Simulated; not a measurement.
**GeCP (doublet): PBE, r2SCAN, B97M-V, PBE0, B3LYP, CAM-B3LYP over vertical spin and charge gaps and displaced geometries, cc-pVDZ**

Aim: run GeCP (doublet) with these functionals over vertical spin and charge gaps and displaced geometries, and hold them against the top wave-function level at the same points.

Program: an electronic-structure code, Gaussian basis. Level of theory: cc-pVDZ, all electrons in the functionals. These are calculated values, not measurements.

Plan: PBE, r2SCAN, B97M-V, PBE0, B3LYP, CAM-B3LYP, at charge 0, doublet; charge 0, quartet; charge 1, singlet; charge 1, triplet; displaced geometry v1; displaced geometry v2 (not every functional at every point).

20 further runs of the same task are left out: 11 that didn't finish, 9 set aside as unsound or not needed. Runs told in other sessions of the task aren't counted.

### 1 The geometry

The geometry is a PBE0/def2-TZVP stationary point (not a proven minimum). No spin-orbit coupling is included. The filled d shell of Ge may be among the frozen orbitals whatever the setting's name suggests.

3 atoms, charge 0, spin multiplicity 2.

Atoms are counted from 1 here; the program's logs count them from 0.

Bond lengths: Ge1–C2 1.858 Å, C2–P3 1.573 Å. Angles: Ge1–C2–P3 180.0°.

No dispersion term is added; B97M-V holds VV10 nonlocal correlation. B3LYP takes the VWN-RPA correlation.

The geometry shown and the zero of energy belong to the point charge 0, doublet. The yardstick, UCCSD(T), and other wave-function levels (R restricted, U unrestricted, valence and pair active spaces) come from earlier runs.

### 2 PBE, charge 0, doublet

Contents of in.yaml:

```yaml
crystal:
  periodic: [false, false, false]
  atoms:
    - {symbol: Ge, position_ang: [0.000000, 0.000000, 1.762900]}
    - {symbol: C, position_ang: [0.000000, 0.000000, -0.094700]}
    - {symbol: P, position_ang: [0.000000, 0.000000, -1.668200]}
basis:
  gaussian: {orbitals: cc-pVDZ}
magnetization: {spin_polarized: true, initial_magnetization: 1}
hamiltonian: {xc: {name: PBE}}
output: {orbitals: {seedname: orbitals}}
```

Launch:

```bash
$ dft run in.yaml --threads 1 --pin off --events-out ev --progress --plain --max-ram 2393MiB
```

What it wrote, shortened:

```text
Functional definition: PBE
  name "PBE"
  cite "Perdew, Burke & Ernzerhof, Phys. Rev. Lett. 77, 3865 (1996) doi:10.1103/PhysRevLett.77.3865"
  parent pbe
[...]
654 factors; integrals over basis functions are off by at most 1.2e-3 eV
[...]
mean field -66826.51095502 eV, -2455.8289809610 hartree, gradient 6.1e-6 eV, S^2 0.757843; 1 other end points of the search recorded, 0 dependent functions left out
reference -66826.51098368 eV, -2455.8289820143 hartree; 27, 26 occupied and 32, 33 virtual orbitals, 654 factors
Total energy: -66826.51098368 eV, -2455.8289820143 hartree
```

Run time: 3.1 s. Hardware: 1 thread of Arm Neoverse V1, shared host.

From the report: ⟨S²⟩ of the determinant 0.758 (pure doublet: 0.75).

### 3 PBE, charge 0, quartet

Changes to in.yaml since step 2:

```diff
@@ -8,3 +8,3 @@
   gaussian: {orbitals: cc-pVDZ}
-magnetization: {spin_polarized: true, initial_magnetization: 1}
+magnetization: {spin_polarized: true, initial_magnetization: 3}
 hamiltonian: {xc: {name: PBE}}
```

Same command.

What it wrote, shortened:

```text
Functional definition: PBE
  name "PBE"
  cite "Perdew, Burke & Ernzerhof, Phys. Rev. Lett. 77, 3865 (1996) doi:10.1103/PhysRevLett.77.3865"
  parent pbe
[...]
654 factors; integrals over basis functions are off by at most 1.2e-3 eV
[...]
mean field -66824.24561814 eV, -2455.7457313662 hartree, gradient 1.2e-5 eV, S^2 3.770032; 4 other end points of the search recorded, 0 dependent functions left out
reference -66824.24564940 eV, -2455.7457325150 hartree; 28, 25 occupied and 31, 34 virtual orbitals, 654 factors
Total energy: -66824.24564940 eV, -2455.7457325150 hartree
```

Wall time 4.4 s (1 thread of Arm Neoverse V1, shared host).

From the report: ⟨S²⟩ of the determinant 3.770 (pure quartet: 3.75).

From charge 0, doublet: +2.265 eV.

### 4 PBE, charge 1, singlet

Changes to in.yaml since step 3:

```diff
@@ -8,3 +8,4 @@
   gaussian: {orbitals: cc-pVDZ}
-magnetization: {spin_polarized: true, initial_magnetization: 3}
+total_charge: 1
+magnetization: {spin_polarized: true, initial_magnetization: 0}
 hamiltonian: {xc: {name: PBE}}
```

The command is unchanged.

What it wrote, shortened:

```text
Functional definition: PBE
  name "PBE"
  cite "Perdew, Burke & Ernzerhof, Phys. Rev. Lett. 77, 3865 (1996) doi:10.1103/PhysRevLett.77.3865"
  parent pbe
[...]
654 factors; integrals over basis functions are off by at most 1.2e-3 eV
[...]
mean field -66819.31678708 eV, -2455.5646001654 hartree, gradient 1.6e-5 eV, S^2 0.000000; 0 other end points of the search recorded, 0 dependent functions left out
reference -66819.31681441 eV, -2455.5646011700 hartree; 26, 26 occupied and 33, 33 virtual orbitals, 654 factors
Total energy: -66819.31681441 eV, -2455.5646011700 hartree
```

Run time: 2 s. Hardware: 1 thread of Arm Neoverse V1, shared host.

From the report: ⟨S²⟩ of the determinant 0.000 (pure singlet: 0.00).

From charge 0, doublet: +7.194 eV.

### 5 PBE, charge 1, triplet

Changes to in.yaml since step 4:

```diff
@@ -9,3 +9,3 @@
 total_charge: 1
-magnetization: {spin_polarized: true, initial_magnetization: 0}
+magnetization: {spin_polarized: true, initial_magnetization: 2}
 hamiltonian: {xc: {name: PBE}}
```

Same command.

What it wrote, shortened:

```text
Functional definition: PBE
  name "PBE"
  cite "Perdew, Burke & Ernzerhof, Phys. Rev. Lett. 77, 3865 (1996) doi:10.1103/PhysRevLett.77.3865"
  parent pbe
[...]
654 factors; integrals over basis functions are off by at most 1.2e-3 eV
[...]
mean field -66816.64843589 eV, -2455.4665400682 hartree, gradient 4.9e-6 eV, S^2 2.004796; 14 other end points of the search recorded, 0 dependent functions left out
reference -66816.64846477 eV, -2455.4665411295 hartree; 27, 25 occupied and 32, 34 virtual orbitals, 654 factors
Total energy: -66816.64846477 eV, -2455.4665411295 hartree
```

Wall time 14 s (1 thread of Arm Neoverse V1, shared host).

From the report: ⟨S²⟩ of the determinant 2.005 (pure triplet: 2.00).

From charge 0, doublet: +9.863 eV.

### 6 PBE, displaced geometry v1

Contents of in.yaml:

```yaml
crystal:
  periodic: [false, false, false]
  atoms:
    - {symbol: Ge, position_ang: [-0.015433, -0.009008, 1.784540]}
    - {symbol: C, position_ang: [-0.016266, -0.025151, -0.084213]}
    - {symbol: P, position_ang: [0.031698, 0.034159, -1.700327]}
basis:
  gaussian: {orbitals: cc-pVDZ}
magnetization: {spin_polarized: true, initial_magnetization: 1}
hamiltonian: {xc: {name: PBE}}
output: {orbitals: {seedname: orbitals}}
```

Same command.

What it wrote, shortened:

```text
Functional definition: PBE
  name "PBE"
  cite "Perdew, Burke & Ernzerhof, Phys. Rev. Lett. 77, 3865 (1996) doi:10.1103/PhysRevLett.77.3865"
  parent pbe
[...]
656 factors; integrals over basis functions are off by at most 1.1e-3 eV
[...]
mean field -66826.54688052 eV, -2455.8303011988 hartree, gradient 3.0e-6 eV, S^2 0.759045; 7 other end points of the search recorded, 0 dependent functions left out
reference -66826.54690935 eV, -2455.8303022581 hartree; 27, 26 occupied and 32, 33 virtual orbitals, 656 factors
Total energy: -66826.54690935 eV, -2455.8303022581 hartree
```

Wall time 21 s (1 thread of Arm Neoverse V1, shared host).

From the report: ⟨S²⟩ of the determinant 0.759 (pure doublet: 0.75).

From charge 0, doublet: -0.036 eV.

### 7 PBE, displaced geometry v2

Contents of in.yaml:

```yaml
crystal:
  periodic: [false, false, false]
  atoms:
    - {symbol: Ge, position_ang: [0.084376, 0.005225, 1.757898]}
    - {symbol: C, position_ang: [-0.080498, 0.013599, -0.088109]}
    - {symbol: P, position_ang: [-0.003878, -0.018825, -1.669789]}
basis:
  gaussian: {orbitals: cc-pVDZ}
magnetization: {spin_polarized: true, initial_magnetization: 1}
hamiltonian: {xc: {name: PBE}}
output: {orbitals: {seedname: orbitals}}
```

Launched as before.

What it wrote, shortened:

```text
Functional definition: PBE
  name "PBE"
  cite "Perdew, Burke & Ernzerhof, Phys. Rev. Lett. 77, 3865 (1996) doi:10.1103/PhysRevLett.77.3865"
  parent pbe
[...]
654 factors; integrals over basis functions are off by at most 1.2e-3 eV
[...]
mean field -66826.52141090 eV, -2455.8293652076 hartree, gradient 2.2e-6 eV, S^2 0.758117; 4 other end points of the search recorded, 0 dependent functions left out
reference -66826.52143960 eV, -2455.8293662620 hartree; 27, 26 occupied and 32, 33 virtual orbitals, 654 factors
Total energy: -66826.52143960 eV, -2455.8293662620 hartree
```

Run time: 7.5 s. Hardware: 1 thread of Arm Neoverse V1, shared host.

From the report: ⟨S²⟩ of the determinant 0.758 (pure doublet: 0.75).

From charge 0, doublet: -0.010 eV.

### 8 r2SCAN, charge 0, doublet

Contents of in.yaml:

```yaml
crystal:
  periodic: [false, false, false]
  atoms:
    - {symbol: Ge, position_ang: [0.000000, 0.000000, 1.762900]}
    - {symbol: C, position_ang: [0.000000, 0.000000, -0.094700]}
    - {symbol: P, position_ang: [0.000000, 0.000000, -1.668200]}
basis:
  gaussian: {orbitals: cc-pVDZ}
magnetization: {spin_polarized: true, initial_magnetization: 1}
hamiltonian: {xc: {name: r2SCAN}}
output: {forces: true}
```

The command is unchanged.

What it wrote:

```text
Functional definition: r2SCAN
  name "r2SCAN"
  cite "Furness, Kaplan, Ning, Perdew & Sun, J. Phys. Chem. Lett. 11, 8208 (2020) doi:10.1021/acs.jpclett.0c02405"
  cite "Furness, Kaplan, Ning, Perdew & Sun, J. Phys. Chem. Lett. 11, 9248 (2020) doi:10.1021/acs.jpclett.0c03077"
  parent r2scan
  parameter k0 = 0.174
  parameter k1 = 0.065
  parameter a1 = 4.9479
  exchange = r2scan_x(k0 = k0, k1 = k1, a1 = a1)
  correlation = r2scan_c
654 factors; integrals over basis functions are off by at most 1.2e-3 eV
mean field evaluation 1: about -66829.0352 eV, gradient 4.3e1 eV
mean field evaluation 2: about -66789.9147 eV, gradient 7.5e1 eV
mean field evaluation 4: about -66838.6857 eV, gradient 4.4e0 eV
mean field evaluation 8: about -66838.8650 eV, gradient 1.9e-1 eV
mean field evaluation 16: about -66838.8657 eV, gradient 9.3e-4 eV
mean field -66838.86574863 eV, -2456.2830112518 hartree, gradient 4.0e-5 eV, S^2 0.771398; 1 other end points of the search recorded, 0 dependent functions left out
the calculation of the forces begins
reference -66838.86575785 eV, -2456.2830115905 hartree; 27, 26 occupied and 32, 33 virtual orbitals, 654 factors
Total energy: -66838.86575785 eV, -2456.2830115905 hartree
Atom 0 at     0.000000     0.000000     1.762900 Å, force     0.000000    -0.000000     0.223429 eV/Å
Atom 1 at     0.000000     0.000000    -0.094700 Å, force    -0.000000     0.000000     1.056799 eV/Å
Atom 2 at     0.000000     0.000000    -1.668200 Å, force     0.000000    -0.000000    -1.280228 eV/Å
Dipole moment:    -0.000000    -0.000000     0.089010 e Å
```

It took 9 s on 1 thread of Arm Neoverse V1, shared host.

From the report: ⟨S²⟩ of the determinant 0.771 (pure doublet: 0.75).

### 9 r2SCAN, charge 0, quartet

Changes to in.yaml since step 8:

```diff
@@ -8,4 +8,3 @@
   gaussian: {orbitals: cc-pVDZ}
-magnetization: {spin_polarized: true, initial_magnetization: 1}
+magnetization: {spin_polarized: true, initial_magnetization: 3}
 hamiltonian: {xc: {name: r2SCAN}}
-output: {forces: true}
```

Same command.

What it wrote, shortened:

```text
Functional definition: r2SCAN
  name "r2SCAN"
  cite "Furness, Kaplan, Ning, Perdew & Sun, J. Phys. Chem. Lett. 11, 8208 (2020) doi:10.1021/acs.jpclett.0c02405"
  cite "Furness, Kaplan, Ning, Perdew & Sun, J. Phys. Chem. Lett. 11, 9248 (2020) doi:10.1021/acs.jpclett.0c03077"
  parent r2scan
[...]
654 factors; integrals over basis functions are off by at most 1.2e-3 eV
[...]
mean field -66836.71046180 eV, -2456.2038059216 hartree, gradient 8.4e-6 eV, S^2 3.800645; 4 other end points of the search recorded, 0 dependent functions left out
reference -66836.71047153 eV, -2456.2038062792 hartree; 28, 25 occupied and 31, 34 virtual orbitals, 654 factors
Total energy: -66836.71047153 eV, -2456.2038062792 hartree
```

Run time: 20 s. Hardware: 1 thread of Arm Neoverse V1, shared host.

From the report: ⟨S²⟩ of the determinant 3.801 (pure quartet: 3.75).

From charge 0, doublet: +2.155 eV.

### 10 r2SCAN, charge 1, singlet

Changes to in.yaml since step 9:

```diff
@@ -8,3 +8,4 @@
   gaussian: {orbitals: cc-pVDZ}
-magnetization: {spin_polarized: true, initial_magnetization: 3}
+total_charge: 1
+magnetization: {spin_polarized: true, initial_magnetization: 0}
 hamiltonian: {xc: {name: r2SCAN}}
```

Launched as before.

What it wrote, shortened:

```text
Functional definition: r2SCAN
  name "r2SCAN"
  cite "Furness, Kaplan, Ning, Perdew & Sun, J. Phys. Chem. Lett. 11, 8208 (2020) doi:10.1021/acs.jpclett.0c02405"
  cite "Furness, Kaplan, Ning, Perdew & Sun, J. Phys. Chem. Lett. 11, 9248 (2020) doi:10.1021/acs.jpclett.0c03077"
  parent r2scan
[...]
654 factors; integrals over basis functions are off by at most 1.2e-3 eV
[...]
mean field -66831.44575865 eV, -2456.0103316495 hartree, gradient 8.0e-5 eV, S^2 0.000000; 1 other end points of the search recorded, 0 dependent functions left out
reference -66831.44576826 eV, -2456.0103320027 hartree; 26, 26 occupied and 33, 33 virtual orbitals, 654 factors
Total energy: -66831.44576826 eV, -2456.0103320027 hartree
```

Run time: 5.5 s. Hardware: 1 thread of Arm Neoverse V1, shared host.

From the report: ⟨S²⟩ of the determinant 0.000 (pure singlet: 0.00).

From charge 0, doublet: +7.420 eV.

### 11 r2SCAN, charge 1, triplet

Changes to in.yaml since step 10:

```diff
@@ -9,3 +9,3 @@
 total_charge: 1
-magnetization: {spin_polarized: true, initial_magnetization: 0}
+magnetization: {spin_polarized: true, initial_magnetization: 2}
 hamiltonian: {xc: {name: r2SCAN}}
```

Same command.

What it wrote, shortened:

```text
Functional definition: r2SCAN
  name "r2SCAN"
  cite "Furness, Kaplan, Ning, Perdew & Sun, J. Phys. Chem. Lett. 11, 8208 (2020) doi:10.1021/acs.jpclett.0c02405"
  cite "Furness, Kaplan, Ning, Perdew & Sun, J. Phys. Chem. Lett. 11, 9248 (2020) doi:10.1021/acs.jpclett.0c03077"
  parent r2scan
[...]
654 factors; integrals over basis functions are off by at most 1.2e-3 eV
[...]
mean field -66828.96191691 eV, -2455.9190521491 hartree, gradient 4.9e-6 eV, S^2 2.011103; 10 other end points of the search recorded, 0 dependent functions left out
reference -66828.96192681 eV, -2455.9190525129 hartree; 27, 25 occupied and 32, 34 virtual orbitals, 654 factors
Total energy: -66828.96192681 eV, -2455.9190525129 hartree
```

Run time: 35 s. Hardware: 1 thread of Arm Neoverse V1, shared host.

From the report: ⟨S²⟩ of the determinant 2.011 (pure triplet: 2.00).

From charge 0, doublet: +9.904 eV.

### 12 r2SCAN, displaced geometry v1

Contents of in.yaml:

```yaml
crystal:
  periodic: [false, false, false]
  atoms:
    - {symbol: Ge, position_ang: [-0.015433, -0.009008, 1.784540]}
    - {symbol: C, position_ang: [-0.016266, -0.025151, -0.084213]}
    - {symbol: P, position_ang: [0.031698, 0.034159, -1.700327]}
basis:
  gaussian: {orbitals: cc-pVDZ}
magnetization: {spin_polarized: true, initial_magnetization: 1}
hamiltonian: {xc: {name: r2SCAN}}
output: {forces: true}
```

Launched as before.

What it wrote:

```text
Functional definition: r2SCAN
  name "r2SCAN"
  cite "Furness, Kaplan, Ning, Perdew & Sun, J. Phys. Chem. Lett. 11, 8208 (2020) doi:10.1021/acs.jpclett.0c02405"
  cite "Furness, Kaplan, Ning, Perdew & Sun, J. Phys. Chem. Lett. 11, 9248 (2020) doi:10.1021/acs.jpclett.0c03077"
  parent r2scan
  parameter k0 = 0.174
  parameter k1 = 0.065
  parameter a1 = 4.9479
  exchange = r2scan_x(k0 = k0, k1 = k1, a1 = a1)
  correlation = r2scan_c
656 factors; integrals over basis functions are off by at most 1.1e-3 eV
mean field evaluation 1: about -66829.2171 eV, gradient 4.2e1 eV
mean field evaluation 2: about -66789.5421 eV, gradient 7.5e1 eV
mean field evaluation 4: about -66835.7538 eV, gradient 1.8e1 eV
mean field evaluation 8: about -66838.8704 eV, gradient 2.7e-1 eV
mean field evaluation 16: about -66838.8723 eV, gradient 3.6e-3 eV
mean field evaluation 32: about -66838.8724 eV, gradient 4.9e-3 eV
mean field evaluation 64: about -66838.8723 eV, gradient 2.7e-3 eV
mean field -66838.87355060 eV, -2456.2832979688 hartree, gradient 2.6e-10 eV, S^2 0.775690; 6 other end points of the search recorded, 0 dependent functions left out
the calculation of the forces begins
reference -66838.87355985 eV, -2456.2832983089 hartree; 27, 26 occupied and 32, 33 virtual orbitals, 656 factors
Total energy: -66838.87355985 eV, -2456.2832983089 hartree
Atom 0 at    -0.015433    -0.009008     1.784540 Å, force    -0.005889    -0.009940    -0.135126 eV/Å
Atom 1 at    -0.016266    -0.025151    -0.084213 Å, force     0.037490     0.050826    -0.702542 eV/Å
Atom 2 at     0.031698     0.034159    -1.700327 Å, force    -0.031601    -0.040886     0.837668 eV/Å
Dipole moment:     0.002103     0.004042     0.110100 e Å
```

Wall time 75 s (1 thread of Arm Neoverse V1, shared host).

From the report: ⟨S²⟩ of the determinant 0.776 (pure doublet: 0.75).

From charge 0, doublet: -0.008 eV.

### 13 r2SCAN, displaced geometry v2

Contents of in.yaml:

```yaml
crystal:
  periodic: [false, false, false]
  atoms:
    - {symbol: Ge, position_ang: [0.084376, 0.005225, 1.757898]}
    - {symbol: C, position_ang: [-0.080498, 0.013599, -0.088109]}
    - {symbol: P, position_ang: [-0.003878, -0.018825, -1.669789]}
basis:
  gaussian: {orbitals: cc-pVDZ}
magnetization: {spin_polarized: true, initial_magnetization: 1}
hamiltonian: {xc: {name: r2SCAN}}
```

The command is unchanged.

What it wrote, shortened:

```text
Functional definition: r2SCAN
  name "r2SCAN"
  cite "Furness, Kaplan, Ning, Perdew & Sun, J. Phys. Chem. Lett. 11, 8208 (2020) doi:10.1021/acs.jpclett.0c02405"
  cite "Furness, Kaplan, Ning, Perdew & Sun, J. Phys. Chem. Lett. 11, 9248 (2020) doi:10.1021/acs.jpclett.0c03077"
  parent r2scan
[...]
654 factors; integrals over basis functions are off by at most 1.2e-3 eV
[...]
mean field -66838.87129638 eV, -2456.2832151276 hartree, gradient 7.6e-6 eV, S^2 0.772315; 4 other end points of the search recorded, 0 dependent functions left out
reference -66838.87130560 eV, -2456.2832154667 hartree; 27, 26 occupied and 32, 33 virtual orbitals, 654 factors
Total energy: -66838.87130560 eV, -2456.2832154667 hartree
```

Wall time 30 s (1 thread of Arm Neoverse V1, shared host).

From the report: ⟨S²⟩ of the determinant 0.772 (pure doublet: 0.75).

From charge 0, doublet: -0.006 eV.

(Part 1 of 3 ends here.)
